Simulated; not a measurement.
Program: an electronic-structure code.

Input:

```yaml
crystal:
  lattice:
    - [5.634881, 0.0, 0.0]
    - [-2.81744, 5.455453, 0.0]
    - [0.0, 0.0, 19.46824]
  atoms:
    - { symbol: Zn, position: [0.3333333, 0.0, 0.0513657] }
    - { symbol: Zn, position: [0.4388929, 0.5444525, 0.0912424] }
    - { symbol: O, position: [0.1612275, 0.6557883, 0.0814965] }
    - { symbol: O, position: [0.2667871, 0.2002409, 0.1213732] }
    - { symbol: Zn, position: [0.8777859, 0.0889051, 0.1311191] }
    - { symbol: Zn, position: [0.9833455, 0.6333576, 0.1709958] }
    - { symbol: O, position: [0.7056801, 0.7446934, 0.1612499] }
    - { symbol: O, position: [0.8112397, 0.289146, 0.2011267] }
    - { symbol: Zn, position: [0.4222384, 0.1778102, 0.2108725] }
    - { symbol: Zn, position: [0.527798, 0.7222627, 0.2507492] }
    - { symbol: O, position: [0.2501326, 0.8335985, 0.2410034] }
    - { symbol: O, position: [0.3556922, 0.3780511, 0.2808801] }
    - { symbol: P, position: [0.2873756, 0.0916664, 0.4233085] }
    - { symbol: H, position: [0.5670259, 0.170853, 0.4342494] }
    - { symbol: H, position: [0.1885219, 0.2667999, 0.4342494] }
    - { symbol: H, position: [0.106579, -0.1626536, 0.4342494] }
basis:
  ecutwfc: 420.0
kpoints:
  mp_grid: { grid: [2, 2, 1] }
hamiltonian:
  xc: pbesol
  pseudopotentials: { kind: paw, paw: { folder: soft_1 } }
scf:
  occupations: { method: fermi_dirac, width: 0.02 }
  lower_state_search: "off"
  max_iter: 66
md:
  timestep: 0.5
  n_steps: 25
  ensemble: nve
  initial_velocities: zero
  seed: 881484
  initial_site_velocities:
    - { site: 12, velocity: [0.018756, 0.0, -0.022352] }
    - { site: 13, velocity: [0.018756, 0.0, -0.022352] }
    - { site: 14, velocity: [0.018756, 0.0, -0.022352] }
    - { site: 15, velocity: [0.018756, 0.0, -0.022352] }
  constraints: [{ sites: [0] }]
  temperature_schedule: [{ n_steps: 10, end_temperature: 100.0 }]
```

Command:

```bash
$ dft run input.yaml --threads 1 --pin off --max-ram 3072MiB --backend cpu --events-out ev --progress --plain --runs-dir out
```

Question: What does the program answer?

Answer: The input was rejected before any iteration.

```
Error: invalid value for `md.temperature_schedule`: only applies to ensemble: nvt_langevin, nvt_nose_hoover or npt_langevin, whose set-point it moves — drop it or switch ensemble
```

The PBEsol dynamics run behind this (16 atoms in its input) lasted 0.15 s of wall time on one thread of Arm Neoverse V2, with a peak memory of 0.093 GiB. The host was shared with other jobs. The program was a development build.
